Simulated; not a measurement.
Debugging a band structure of Al, space group P6_3/mmc (the Python package of the program (0.2.0)).

`al_bands.py`:
```python
"""Band structure of Al."""

import dft as az
import numpy as np

xtal = (
    az.Lattice.of([2.82708, 0.0, 0.0], [-1.41354, 2.44832, 0.0], [0.0, 0.0, 9.18599])
    .atom("Al", [0.0, 0.0, 0.0])
    .atom("Al", [1 / 3, 2 / 3, 0.25])
    .atom("Al", [0.0, 0.0, 0.5])
    .atom("Al", [2 / 3, 1 / 3, 0.75])
)

# high-symmetry points in fractions of the reciprocal vectors
path = [
    ("G", (0.0, 0.0, 0.0)),
    ("M", (0.5, 0.0, 0.0)),
    ("K", (0.33333, 0.33333, 0.0)),
    ("G", (0.0, 0.0, 0.0)),
    ("A", (0.0, 0.0, 0.5)),
    ("L", (0.5, 0.0, 0.5)),
    ("H", (0.33333, 0.33333, 0.5)),
    ("A", (0.0, 0.0, 0.5)),
]
model = xtal.calculation()
model = model.functional(az.Functional.R2SCAN)
model = model.basis(37 * az.Ry)
model = model.kpoints(4.5, 4, 4)
model = model.occupations("methfessel_paxton", width=0.15)
model = model.band_structure([point for _, point in path], intervals=8)
model = model.scf(extra_bands=6)
model = model.density_of_states(energy_step=0.1, method="tetrahedron", nscf_kmesh_spacing=0.24)
model = model.band_table()
def show(event):
    row = event["data"]
    if event["event"] == "scf_iter" and row.get("harris_foulkes_ev") is not None:
        print(f"  iteration {row['iter']:3d}  Harris-Foulkes {row['harris_foulkes_ev']:.5f} eV  residual {row['dr2_ev']:.2e}")


outcome = model.session().plan().execute(on_event=show)
data = outcome.report

print("%-22s %14.5f eV" % ("F = E - TS", data["free_energy_ev"]))
print("%-22s %14.5f eV" % ("E", data["internal_energy_ev"]))
print("%-22s %14.5f eV" % ("Harris-Foulkes", data["harris_foulkes_ev"]))
print("%-22s %14.5f eV" % ("Fermi level", data["fermi_energy_ev"]))

dos = outcome.density_of_states()
energy = np.asarray(dos.energies_ev) - dos.fermi_ev
top = min(levels[-1] for levels in data["eigenvalues_ev"]) - dos.fermi_ev  # the computed bands end here
for spin, channel in enumerate(dos.channels):
    g = np.asarray(channel.g_bin_mean_per_ev)
    peak = np.where(np.abs(energy) < 8, g, 0).argmax()
    print(f"channel {spin}: g(E_F) = {np.interp(0.0, energy, g):.3f} states/eV, highest peak within 8 eV {g[peak]:.2f} at {energy[peak]:.2f} eV")
grid = np.arange(-10, min(8, top), 0.5)
columns = [grid] + [np.interp(grid, energy, ch.g_bin_mean_per_ev) for ch in dos.channels]
np.savetxt("dos_al.dat", np.column_stack(columns), fmt="%.3f", header="E-EF (eV), states/eV by channel")

# accept the result only where the loop met its thresholds and nothing is doubted
problems = list(data["published_state_doubts"])
if not data["converged"] or data.get("closed_by") != "deck_thresholds":
    problems.append("loop closed by " + str(data.get("closed_by")))
print("accepted" if not problems else f"check before use: {problems}")

bands = outcome.band_structure()
fermi = bands.fermi_energy_ev
print(f"zero of the bands: {fermi:.3f} eV, the Fermi level found on the SCF mesh")
for spin, channel in enumerate(bands.channels):
    print("channel", spin, "- computed levels within 8 eV of the Fermi level")
    for i, (label, _) in enumerate(path):
        levels = channel.eigenvalues_ev[i * 8] - fermi
        print(f"  {label:3s}", " ".join(f"{e:7.3f}" for e in levels if abs(e) < 8))
```

`python al_bands.py` gives:
```text
Traceback (most recent call last):
  File "al_bands.py", line 28, in <module>
    model = model.kpoints(4.5, 4, 4)
  ...
dft.errors.InputError: .kpoints: mesh[0] is a whole number (an int, never a float), got 4.5
```
(Library frames cut from the traceback.)

Why does it end like this?

The fault: a mesh division isn't a whole number. The correction:

```diff
--- before
+++ after
@@ -27,3 +27,3 @@
 model = model.basis(37 * az.Ry)
-model = model.kpoints(4.5, 4, 4)
+model = model.kpoints(9, 9, 3, center="gamma")
 model = model.occupations("methfessel_paxton", width=0.15)
```

With that change:

Output of `python al_bands.py`:
```text
  iteration   1  Harris-Foulkes -2161.54289 eV  residual 9.99e-03
  iteration   2  Harris-Foulkes -2161.57194 eV  residual 6.81e-03
  iteration   3  Harris-Foulkes -2161.57069 eV  residual 4.31e-04
  iteration   4  Harris-Foulkes -2161.57060 eV  residual 1.10e-04
  iteration   5  Harris-Foulkes -2161.57060 eV  residual 2.53e-06
  iteration   6  Harris-Foulkes -2161.57061 eV  residual 5.23e-08
  iteration   7  Harris-Foulkes -2161.57061 eV  residual 1.97e-09
F = E - TS                -2161.57061 eV
E                         -2161.57069 eV
Harris-Foulkes            -2161.57061 eV
Fermi level                   8.25285 eV
channel 0: g(E_F) = 1.206 states/eV, highest peak within 8 eV 2.09 at 1.35 eV
accepted
zero of the bands: 8.253 eV, the Fermi level found on the SCF mesh
channel 0 - computed levels within 8 eV of the Fermi level
  G    -5.016  -4.403   3.959   3.963
  M    -5.614  -5.592  -4.221  -4.193  -3.372  -3.371   0.929   1.345   1.722   2.082   6.241   7.409
  K    -3.580  -3.527  -3.526  -2.555  -2.177  -2.176  -1.321  -1.320  -0.704   2.710   3.481   3.482
  G    -5.016  -4.403   3.959   3.963
  A    -7.867  -7.867  -0.738  -0.738
  L    -5.238  -5.238  -5.100  -5.100  -1.888  -1.888  -1.157  -1.157   5.141   5.141   5.206   5.206
  H    -3.212  -3.212  -3.203  -3.203  -2.981  -2.981  -0.156  -0.156   0.740   0.740   1.398   1.398
  A    -7.867  -7.867  -0.738  -0.738
```

It writes `dos_al.dat`:
```text
# E-EF (eV), states/eV by channel
-10.000 0.592
-9.500 0.669
-9.000 0.729
-8.500 0.847
-8.000 0.857
-7.500 0.864
-7.000 0.927
-6.500 1.104
-6.000 1.306
-5.500 1.237
-5.000 1.042
-4.500 1.441
-4.000 1.033
-3.500 1.343
-3.000 0.945
-2.500 1.382
-2.000 1.869
-1.500 1.477
-1.000 1.228
-0.500 1.408
0.000 1.206
0.500 1.460
1.000 1.648
1.500 1.896
```

Reading the output:
- Total energies depend on the potentials; only differences at equal settings carry meaning. A total without «per atom» is that of the whole cell that was run.
- Under cold or Methfessel-Paxton smearing the entropy term is a generalised one and can be negative.
- The mesh is modest for a metal, so energies can be off by several to tens of meV an atom and pressures by half a GPa or more; differences at equal mesh fare better.
- Only differences from the Fermi energy are physical; the zero of the scale is a convention.
- This isn't the structure that Al takes at ambient conditions.
- Levels are Kohn-Sham eigenvalues on this mesh.
- Hardware and time: 7 s on 1 thread of Arm Neoverse V1, on a shared host, peak memory 0.47 GiB.
